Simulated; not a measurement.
# ZrB: scans of the energy surface

This session takes ZrB and sets out to strain the cell along the Voigt pattern (0, 0, 0, 0, 1, 0) and measure how stiffly every B atom is held.

Method: DFT LDA, scalar-relativistic, plane waves, PAW.

### 1 Starting point

Symmetry: Fm-3m, No. 225, cubic system. Conventional cell: a = 4.650 Å, b = 4.650 Å, c = 4.650 Å, α = 90.00°, β = 90.00°, γ = 90.00°. Zr (site symmetry m-3m) is surrounded by 6 B at 2.33 Å. Around B (site symmetry m-3m) lie 6 Zr at 2.33 Å.

As a file:

```
CELL_PARAMETERS angstrom
0.00000 2.32500 2.32500
2.32500 0.00000 2.32500
2.32500 2.32500 0.00000
ATOMIC_POSITIONS crystal
Zr 0.00000 0.00000 0.00000
B 0.50000 0.50000 0.50000
```

The cell is taken as given, not relaxed at this level.

### 2 The reference: the undisturbed cell on the scan's mesh

Contents of input.yaml:

```yaml
crystal:
  lattice:
    - [0.0, 2.325, 2.325]
    - [2.325, 0.0, 2.325]
    - [2.325, 2.325, 0.0]
  atoms:
    - { symbol: Zr, position: [0.0, 0.0, 0.0] }
    - { symbol: B, position: [0.5, 0.5, 0.5] }
basis:
  ecutwfc: 420
kpoints:
  mp_grid: { grid: [18, 18, 18] }
hamiltonian:
  xc: lda
scf:
  occupations: { method: gaussian, width: 0.15 }
output:
  forces: true
  stress: true
  eigenvalues: true
```

Log (excerpt; [...] marks lines left out):

```text
Warning: RAYON_NUM_THREADS=1 ignored (pool sized by the plan → 1); use --threads N
[...]
Pseudopotentials: kind: paw
Pseudopotential: Zr, paw, valence charge 12, recommended cutoff 420 eV (normal), Zr.paw
Pseudopotential: B, paw, valence charge 3, recommended cutoff 420 eV (normal), B.paw
Functional definition: SPW92
[...]
Crystal: 2 atoms, lattice volume = 25.136 Å³
Basis set: ecut = 420 eV, 531 PW (Γ)
Bands: 12, of which v1, the nominal top of the filled ones, is band 8 counted from 1 (7 counted from 0)
Symmetry: 48 space group operations
Space group: Fm-3m (ITA 225), of the structure as read, at distance tolerance 2.9e-5 Å
k-points: 195 of 5832
[...]
SCF iter   1: F=—  HF=-4227.790480 eV  |F-HF|=—  |Δ(HF+E_count)|=         —  Δρ=5.89e-3  dr2=4.60e-3  ethr=1.77e-3  ⟨swp⟩=5.0  Hψ=11717  notcnv=0
[...]
SCF iter   7: F=-4227.789311 eV  HF=-4227.789311 eV  |F-HF|=1.19e-9  |Δ(HF+E_count)|=   8.12e-8  Δρ=3.24e-6  dr2=1.56e-9  ethr=6.67e-10  ⟨swp⟩=5.5  Hψ=10468  notcnv=0
[...]
SCF converged after 7 iterations
Free energy (F): -4227.789311 eV
[...]
E sigma→0 (E₀):  -4227.783098 eV
Entropy (-TS):   -0.012426 eV (-6.213 meV/atom)
Fermi energy:    14.289883 eV
[...]
--- Forces (eV/Å), atoms counted from 1 ---
  atom   1  Zr    -0.00000000     0.00000000     0.00000000
  atom   2  B      0.00000000    -0.00000000     0.00000000
[...]
--- Stress (GPa, compression-positive) ---
       25.297796       0.000000      -0.000000
        0.000000      25.297796       0.000000
       -0.000000      -0.000000      25.297796
  P = ⅓ Tr σ = 25.2978 GPa (252.978 kbar)
--- Band table (eV; the first three rows and the last of 195) ---
  k-point 0: bands = ["-32.3518", "-10.1431", "-10.1431", "-10.1431", "6.0719", "16.1770", "16.1770", "16.1770", "17.9912", "17.9912", "18.1055", "18.1055"]
[...]
```

It took 2.2 s on 1 thread of an x86-64 CPU, shared host; peak memory 0.46 GiB.

The reference gives a free energy of -4227.7893 eV, pressure 25.30 GPa, largest force 0.000 eV/Å and gap on the mesh none (metal).

### 3 Next: energy and stress against strain

The cell is strained by ε times the Voigt pattern (0, 0, 0, 0, 1, 0) (xx, yy, zz, yz, xz, xy; engineering shear), with fractional coordinates fixed (clamped ions). The stress on the pattern is the sum of the stress components weighted by it, tension positive.

### 4 Point ε = -0.0200

input.yaml: that of step 2 with these lines changed.

```diff
@@ -2,5 +2,5 @@
   lattice:
-    - [0.0, 2.325, 2.325]
-    - [2.325, 0.0, 2.325]
-    - [2.325, 2.325, 0.0]
+    - [-0.02325, 2.325, 2.325]
+    - [2.30175, 0.0, 2.30175]
+    - [2.325, 2.325, -0.02325]
   atoms:
```

Log (excerpt; [...] marks lines left out):

```text
Warning: RAYON_NUM_THREADS=1 ignored (pool sized by the plan → 1); use --threads N
[...]
Pseudopotentials: kind: paw
Pseudopotential: Zr, paw, valence charge 12, recommended cutoff 420 eV (normal), Zr.paw
Pseudopotential: B, paw, valence charge 3, recommended cutoff 420 eV (normal), B.paw
Functional definition: SPW92
[...]
Crystal: 2 atoms, lattice volume = 25.134 Å³
Basis set: ecut = 420 eV, 531 PW (Γ)
Bands: 12, of which v1, the nominal top of the filled ones, is band 8 counted from 1 (7 counted from 0)
Symmetry: 8 space group operations
Space group: Immm (ITA 71), of the structure as read, at distance tolerance 2.9e-5 Å
k-points: 865 of 5832
[...]
SCF iter   1: F=—  HF=-4227.788248 eV  |F-HF|=—  |Δ(HF+E_count)|=         —  Δρ=5.91e-3  dr2=4.65e-3  ethr=1.77e-3  ⟨swp⟩=5.0  Hψ=52032  notcnv=0
[...]
SCF iter   7: F=-4227.787061 eV  HF=-4227.787061 eV  |F-HF|=1.01e-9  |Δ(HF+E_count)|=   7.71e-8  Δρ=3.01e-6  dr2=1.34e-9  ethr=6.67e-10  ⟨swp⟩=5.4  Hψ=46007  notcnv=0
[...]
SCF converged after 7 iterations
Free energy (F): -4227.787061 eV
[...]
E sigma→0 (E₀):  -4227.780956 eV
Entropy (-TS):   -0.012210 eV (-6.105 meV/atom)
Fermi energy:    14.295971 eV
[...]
--- Forces (eV/Å), atoms counted from 1 ---
  atom   1  Zr     0.00000000     0.00000000     0.00000000
  atom   2  B     -0.00000000     0.00000000     0.00000000
[...]
--- Stress (GPa, compression-positive) ---
       25.307019      -0.000000       1.191034
       -0.000000      25.329707      -0.000000
        1.191034      -0.000000      25.307019
  P = ⅓ Tr σ = 25.3146 GPa (253.146 kbar)
--- Band table (eV; the first three rows and the last of 865) ---
  k-point 0: bands = ["-32.3501", "-10.1599", "-10.1408", "-10.1221", "6.0731", "16.0410", "16.1712", "16.3207", "17.9973", "17.9975", "18.0326", "18.1056"]
[...]
```

Run time: 9 s. Hardware: 1 thread of an x86-64 CPU, shared host; peak memory 0.66 GiB.

### 5 Point ε = 0.0150

input.yaml: that of step 4 with these lines changed.

```diff
@@ -2,5 +2,5 @@
   lattice:
-    - [-0.02325, 2.325, 2.325]
-    - [2.30175, 0.0, 2.30175]
-    - [2.325, 2.325, -0.02325]
+    - [0.0174375, 2.325, 2.325]
+    - [2.3424375, 0.0, 2.3424375]
+    - [2.325, 2.325, 0.0174375]
   atoms:
```

Log (excerpt; [...] marks lines left out):

```text
Warning: RAYON_NUM_THREADS=1 ignored (pool sized by the plan → 1); use --threads N
[...]
Pseudopotentials: kind: paw
Pseudopotential: Zr, paw, valence charge 12, recommended cutoff 420 eV (normal), Zr.paw
Pseudopotential: B, paw, valence charge 3, recommended cutoff 420 eV (normal), B.paw
Functional definition: SPW92
[...]
Crystal: 2 atoms, lattice volume = 25.135 Å³
Basis set: ecut = 420 eV, 531 PW (Γ)
Bands: 12, of which v1, the nominal top of the filled ones, is band 8 counted from 1 (7 counted from 0)
Symmetry: 8 space group operations
Space group: Immm (ITA 71), of the structure as read, at distance tolerance 2.9e-5 Å
k-points: 865 of 5832
[...]
SCF iter   1: F=—  HF=-4227.789224 eV  |F-HF|=—  |Δ(HF+E_count)|=         —  Δρ=5.90e-3  dr2=4.63e-3  ethr=1.77e-3  ⟨swp⟩=5.0  Hψ=52028  notcnv=0
[...]
SCF iter   7: F=-4227.788050 eV  HF=-4227.788050 eV  |F-HF|=9.69e-10  |Δ(HF+E_count)|=   7.47e-8  Δρ=2.97e-6  dr2=1.29e-9  ethr=6.67e-10  ⟨swp⟩=5.3  Hψ=45366  notcnv=0
[...]
SCF converged after 7 iterations
Free energy (F): -4227.788050 eV
[...]
E sigma→0 (E₀):  -4227.781903 eV
Entropy (-TS):   -0.012293 eV (-6.147 meV/atom)
Fermi energy:    14.293364 eV
[...]
--- Forces (eV/Å), atoms counted from 1 ---
  atom   1  Zr     0.00000000     0.00000000     0.00000000
  atom   2  B      0.00000000     0.00000000    -0.00000000
[...]
--- Stress (GPa, compression-positive) ---
       25.302311       0.000000      -0.887919
        0.000000      25.316989       0.000000
       -0.887919       0.000000      25.302311
  P = ⅓ Tr σ = 25.3072 GPa (253.072 kbar)
--- Band table (eV; the first three rows and the last of 865) ---
  k-point 0: bands = ["-32.3508", "-10.1561", "-10.1418", "-10.1278", "6.0725", "16.0742", "16.1737", "16.2840", "17.9947", "17.9948", "18.0500", "18.1055"]
[...]
```

Run time: 9.1 s. Hardware: 1 thread of an x86-64 CPU, shared host; peak memory 0.65 GiB.

### 6 Point ε = -0.0100

input.yaml: that of step 5 with these lines changed.

```diff
@@ -2,5 +2,5 @@
   lattice:
-    - [0.0174375, 2.325, 2.325]
-    - [2.3424375, 0.0, 2.3424375]
-    - [2.325, 2.325, 0.0174375]
+    - [-0.011625, 2.325, 2.325]
+    - [2.313375, 0.0, 2.313375]
+    - [2.325, 2.325, -0.011625]
   atoms:
```

Log (excerpt; [...] marks lines left out):

```text
[...]
SCF converged after 7 iterations
Free energy (F): -4227.788753 eV
[...]
E sigma→0 (E₀):  -4227.782571 eV
Entropy (-TS):   -0.012363 eV (-6.182 meV/atom)
Fermi energy:    14.291449 eV
[...]
--- Forces (eV/Å), atoms counted from 1 ---
  atom   1  Zr    -0.00000000     0.00000000     0.00000000
  atom   2  B     -0.00000000     0.00000000     0.00000000
[...]
--- Stress (GPa, compression-positive) ---
       25.299540      -0.000000       0.588856
       -0.000000      25.306759      -0.000000
        0.588856      -0.000000      25.299540
  P = ⅓ Tr σ = 25.3019 GPa (253.019 kbar)
--- Band table (eV; the first three rows and the last of 865) ---
  k-point 0: bands = ["-32.3514", "-10.1521", "-10.1425", "-10.1332", "6.0722", "16.1080", "16.1755", "16.2479", "17.9927", "17.9928", "18.0679", "18.1055"]
[...]
```

Run time: 8.8 s. Hardware: 1 thread of an x86-64 CPU, shared host; peak memory 0.66 GiB.

### 7 At ε = 0.0050

input.yaml: that of step 6 with these lines changed.

```diff
@@ -2,5 +2,5 @@
   lattice:
-    - [-0.011625, 2.325, 2.325]
-    - [2.313375, 0.0, 2.313375]
-    - [2.325, 2.325, -0.011625]
+    - [0.0058125, 2.325, 2.325]
+    - [2.3308125, 0.0, 2.3308125]
+    - [2.325, 2.325, 0.0058125]
   atoms:
```

Log (excerpt; [...] marks lines left out):

```text
Warning: RAYON_NUM_THREADS=1 ignored (pool sized by the plan → 1); use --threads N
[...]
Pseudopotentials: kind: paw
Pseudopotential: Zr, paw, valence charge 12, recommended cutoff 420 eV (normal), Zr.paw
Pseudopotential: B, paw, valence charge 3, recommended cutoff 420 eV (normal), B.paw
Functional definition: SPW92
[...]
Crystal: 2 atoms, lattice volume = 25.136 Å³
Basis set: ecut = 420 eV, 531 PW (Γ)
Bands: 12, of which v1, the nominal top of the filled ones, is band 8 counted from 1 (7 counted from 0)
Symmetry: 8 space group operations
Space group: Immm (ITA 71), of the structure as read, at distance tolerance 2.9e-5 Å
k-points: 865 of 5832
[...]
SCF iter   1: F=—  HF=-4227.790341 eV  |F-HF|=—  |Δ(HF+E_count)|=         —  Δρ=5.89e-3  dr2=4.61e-3  ethr=1.77e-3  ⟨swp⟩=5.0  Hψ=52037  notcnv=0
[...]
SCF iter   7: F=-4227.789173 eV  HF=-4227.789173 eV  |F-HF|=1.06e-9  |Δ(HF+E_count)|=   7.81e-8  Δρ=3.08e-6  dr2=1.40e-9  ethr=6.67e-10  ⟨swp⟩=5.4  Hψ=46180  notcnv=0
[...]
SCF converged after 7 iterations
Free energy (F): -4227.789173 eV
[...]
E sigma→0 (E₀):  -4227.782968 eV
Entropy (-TS):   -0.012410 eV (-6.205 meV/atom)
Fermi energy:    14.290276 eV
[...]
--- Forces (eV/Å), atoms counted from 1 ---
  atom   1  Zr     0.00000000     0.00000000     0.00000000
  atom   2  B     -0.00000000    -0.00000000     0.00000000
[...]
--- Stress (GPa, compression-positive) ---
       25.298167       0.000000      -0.293379
        0.000000      25.300082      -0.000000
       -0.293379      -0.000000      25.298167
  P = ⅓ Tr σ = 25.2988 GPa (252.988 kbar)
--- Band table (eV; the first three rows and the last of 865) ---
  k-point 0: bands = ["-32.3517", "-10.1477", "-10.1430", "-10.1383", "6.0720", "16.1422", "16.1766", "16.2122", "17.9916", "17.9916", "18.0864", "18.1055"]
[...]
```

Run time: 9.2 s. Hardware: 1 thread of an x86-64 CPU, shared host; peak memory 0.66 GiB.

### 8 All points together

The scan, with free energies counted from the undisturbed cell:

```
      ε  ΔE (meV/atom)  stress on the pattern (GPa)  pressure (GPa)
-0.0200            1.1                        -1.19            25.3
-0.0100            0.3                        -0.59            25.3
 0.0000            0.0                         0.00            25.3
 0.0050            0.1                         0.29            25.3
 0.0150            0.6                         0.89            25.3
```

### 9 Next: shifting one sublattice

Every B atom is moved by x along the Cartesian unit vector (0.000, 0.000, -1.000); the cell and all other atoms stay fixed. Forces below are components along that vector, summed over the moved atoms.

### 10 At x = -0.500 Å

Contents of input.yaml:

```yaml
crystal:
  lattice:
    - [0.0, 2.325, 2.325]
    - [2.325, 0.0, 2.325]
    - [2.325, 2.325, 0.0]
  atoms:
    - { symbol: Zr, position: [0.0, 0.0, 0.0] }
    - { symbol: B, position: [0.6075268817, 0.6075268817, 0.3924731183] }
basis:
  ecutwfc: 420
kpoints:
  mp_grid: { grid: [18, 18, 18] }
hamiltonian:
  xc: lda
scf:
  occupations: { method: gaussian, width: 0.15 }
output:
  forces: true
  stress: true
  eigenvalues: true
```

Log (excerpt; [...] marks lines left out):

```text
Warning: RAYON_NUM_THREADS=1 ignored (pool sized by the plan → 1); use --threads N
[...]
Pseudopotentials: kind: paw
Pseudopotential: Zr, paw, valence charge 12, recommended cutoff 420 eV (normal), Zr.paw
Pseudopotential: B, paw, valence charge 3, recommended cutoff 420 eV (normal), B.paw
Functional definition: SPW92
[...]
Crystal: 2 atoms, lattice volume = 25.136 Å³
Basis set: ecut = 420 eV, 531 PW (Γ)
Bands: 12, of which v1, the nominal top of the filled ones, is band 8 counted from 1 (7 counted from 0)
Symmetry: 8 space group operations
Space group: I4mm (ITA 107), of the structure as read, at distance tolerance 2.9e-5 Å
k-points: 480 of 5832 (time reversal used)
[...]
SCF iter   1: F=—  HF=-4226.107859 eV  |F-HF|=—  |Δ(HF+E_count)|=         —  Δρ=9.94e-3  dr2=1.47e-2  ethr=1.77e-3  ⟨swp⟩=5.0  Hψ=29633  notcnv=0
[...]
SCF iter   6: F=-4226.104195 eV  HF=-4226.104195 eV  |F-HF|=2.03e-8  |Δ(HF+E_count)|=   3.86e-7  Δρ=1.19e-5  dr2=2.94e-8  ethr=6.67e-10  ⟨swp⟩=3.8  Hψ=25718  notcnv=0
[...]
SCF converged after 6 iterations
Free energy (F): -4226.104195 eV
[...]
E sigma→0 (E₀):  -4226.098549 eV
Entropy (-TS):   -0.011291 eV (-5.646 meV/atom)
Fermi energy:    14.441684 eV
[...]
--- Forces (eV/Å), atoms counted from 1 ---
  atom   1  Zr     0.00000000     0.00000000     8.22559575
  atom   2  B      0.00000000     0.00000000    -8.22564000
[...]
--- Stress (GPa, compression-positive) ---
       19.566223       0.000000       0.000000
        0.000000      19.566223       0.000000
        0.000000       0.000000      80.112945
  P = ⅓ Tr σ = 39.7485 GPa (397.485 kbar)
--- Band table (eV; the first three rows and the last of 480) ---
  k-point 0: bands = ["-32.4721", "-10.6398", "-10.1679", "-10.1679", "6.3188", "14.1403", "14.1403", "14.9854", "16.2924", "18.0859", "20.6684", "20.6684"]
[...]
```

Run time: 7.3 s. Hardware: 1 thread of an x86-64 CPU, shared host; peak memory 0.58 GiB.

### 11 At x = 0.375 Å

input.yaml: that of step 10 with these lines changed.

```diff
@@ -7,3 +7,3 @@
     - { symbol: Zr, position: [0.0, 0.0, 0.0] }
-    - { symbol: B, position: [0.6075268817, 0.6075268817, 0.3924731183] }
+    - { symbol: B, position: [0.4193548387, 0.4193548387, 0.5806451613] }
 basis:
```

Log (excerpt; [...] marks lines left out):

```text
Warning: RAYON_NUM_THREADS=1 ignored (pool sized by the plan → 1); use --threads N
[...]
Pseudopotentials: kind: paw
Pseudopotential: Zr, paw, valence charge 12, recommended cutoff 420 eV (normal), Zr.paw
Pseudopotential: B, paw, valence charge 3, recommended cutoff 420 eV (normal), B.paw
Functional definition: SPW92
[...]
Crystal: 2 atoms, lattice volume = 25.136 Å³
Basis set: ecut = 420 eV, 531 PW (Γ)
Bands: 12, of which v1, the nominal top of the filled ones, is band 8 counted from 1 (7 counted from 0)
Symmetry: 8 space group operations
Space group: I4mm (ITA 107), of the structure as read, at distance tolerance 2.9e-5 Å
k-points: 480 of 5832 (time reversal used)
[...]
SCF iter   1: F=—  HF=-4226.936600 eV  |F-HF|=—  |Δ(HF+E_count)|=         —  Δρ=7.98e-3  dr2=1.11e-2  ethr=1.77e-3  ⟨swp⟩=5.0  Hψ=29291  notcnv=0
[...]
SCF iter   6: F=-4226.933477 eV  HF=-4226.933477 eV  |F-HF|=2.85e-8  |Δ(HF+E_count)|=   3.79e-7  Δρ=1.18e-5  dr2=3.83e-8  ethr=6.67e-10  ⟨swp⟩=3.7  Hψ=24376  notcnv=0
[...]
SCF converged after 6 iterations
Free energy (F): -4226.933477 eV
[...]
E sigma→0 (E₀):  -4226.926899 eV
Entropy (-TS):   -0.013156 eV (-6.578 meV/atom)
Fermi energy:    14.414462 eV
[...]
--- Forces (eV/Å), atoms counted from 1 ---
  atom   1  Zr     0.00000000     0.00000000    -5.25463486
  atom   2  B      0.00000000     0.00000000     5.25467957
[...]
--- Stress (GPa, compression-positive) ---
       21.657283       0.000000       0.000000
        0.000000      21.657283       0.000000
        0.000000       0.000000      57.067929
  P = ⅓ Tr σ = 33.4608 GPa (334.608 kbar)
--- Band table (eV; the first three rows and the last of 480) ---
  k-point 0: bands = ["-32.4025", "-10.3921", "-10.1444", "-10.1444", "6.2065", "14.7833", "14.7833", "15.5264", "16.2557", "18.0569", "19.8114", "19.8114"]
[...]
```

Wall time 7.4 s (1 thread of an x86-64 CPU, shared host); peak memory 0.59 GiB.

### 12 Point x = -0.250 Å

input.yaml: that of step 11 with these lines changed.

```diff
@@ -7,3 +7,3 @@
     - { symbol: Zr, position: [0.0, 0.0, 0.0] }
-    - { symbol: B, position: [0.4193548387, 0.4193548387, 0.5806451613] }
+    - { symbol: B, position: [0.5537634409, 0.5537634409, 0.4462365591] }
 basis:
```

Log (excerpt; [...] marks lines left out):

```text
Warning: RAYON_NUM_THREADS=1 ignored (pool sized by the plan → 1); use --threads N
[...]
Pseudopotentials: kind: paw
Pseudopotential: Zr, paw, valence charge 12, recommended cutoff 420 eV (normal), Zr.paw
Pseudopotential: B, paw, valence charge 3, recommended cutoff 420 eV (normal), B.paw
Functional definition: SPW92
[...]
Crystal: 2 atoms, lattice volume = 25.136 Å³
Basis set: ecut = 420 eV, 531 PW (Γ)
Bands: 12, of which v1, the nominal top of the filled ones, is band 8 counted from 1 (7 counted from 0)
Symmetry: 8 space group operations
Space group: I4mm (ITA 107), of the structure as read, at distance tolerance 2.9e-5 Å
k-points: 480 of 5832 (time reversal used)
[...]
SCF iter   1: F=—  HF=-4227.447349 eV  |F-HF|=—  |Δ(HF+E_count)|=         —  Δρ=6.60e-3  dr2=6.56e-3  ethr=1.77e-3  ⟨swp⟩=5.0  Hψ=28978  notcnv=0
[...]
SCF iter   6: F=-4227.445579 eV  HF=-4227.445579 eV  |F-HF|=4.93e-8  |Δ(HF+E_count)|=   8.50e-7  Δρ=1.86e-5  dr2=6.85e-8  ethr=6.67e-10  ⟨swp⟩=3.6  Hψ=23914  notcnv=0
[...]
SCF converged after 6 iterations
Free energy (F): -4227.445579 eV
[...]
E sigma→0 (E₀):  -4227.439702 eV
Entropy (-TS):   -0.011753 eV (-5.877 meV/atom)
Fermi energy:    14.353046 eV
[...]
--- Forces (eV/Å), atoms counted from 1 ---
  atom   1  Zr     0.00000000     0.00000000     3.01981968
  atom   2  B      0.00000000     0.00000000    -3.01973327
[...]
--- Stress (GPa, compression-positive) ---
       23.348960       0.000000       0.000000
        0.000000      23.348960      -0.000000
        0.000000       0.000000      40.250802
  P = ⅓ Tr σ = 28.9829 GPa (289.829 kbar)
--- Band table (eV; the first three rows and the last of 480) ---
  k-point 0: bands = ["-32.3731", "-10.2490", "-10.1425", "-10.1425", "6.1309", "15.3958", "15.3958", "16.2164", "16.2331", "18.0236", "19.0315", "19.0315"]
[...]
```

Wall time 7.3 s (1 thread of an x86-64 CPU, shared host); peak memory 0.59 GiB.

### 13 The scan collected

All points in order; energies are free energies above the reference cell:

```
 x (Å)  ΔE (meV/cell)  force on the moved atoms (eV/Å)  pressure (GPa)
-0.500         1685.1                            8.226            39.7
-0.250          343.7                            3.020            29.0
 0.000            0.0                            0.000            25.3
 0.375          855.8                           -5.255            33.5
```

### 14 Outcome

| quantity | value |
| --- | --- |
| slope of the stress at ε = 0, from the points at -0.0100, 0 and 0.0050 (energy and stress against strain) | 59 GPa |
| force constant along x, from the points at -0.250, 0 and 0.375 Å (shifting one sublattice) | 12.85 eV/Å² |

In words: Energy and stress against strain: the slope of the stress at zero strain, 59 GPa, estimates C55 with clamped ions in this Cartesian frame; letting the atoms relax could not make it stiffer. The reference stands under 25.3 GPa, so this is no zero-stress constant. No sampled point lies below the undisturbed cell. The step of 0.38 Å is wide, so anharmonic terms mix in. The undisturbed cell stays the lowest of the sampled points.
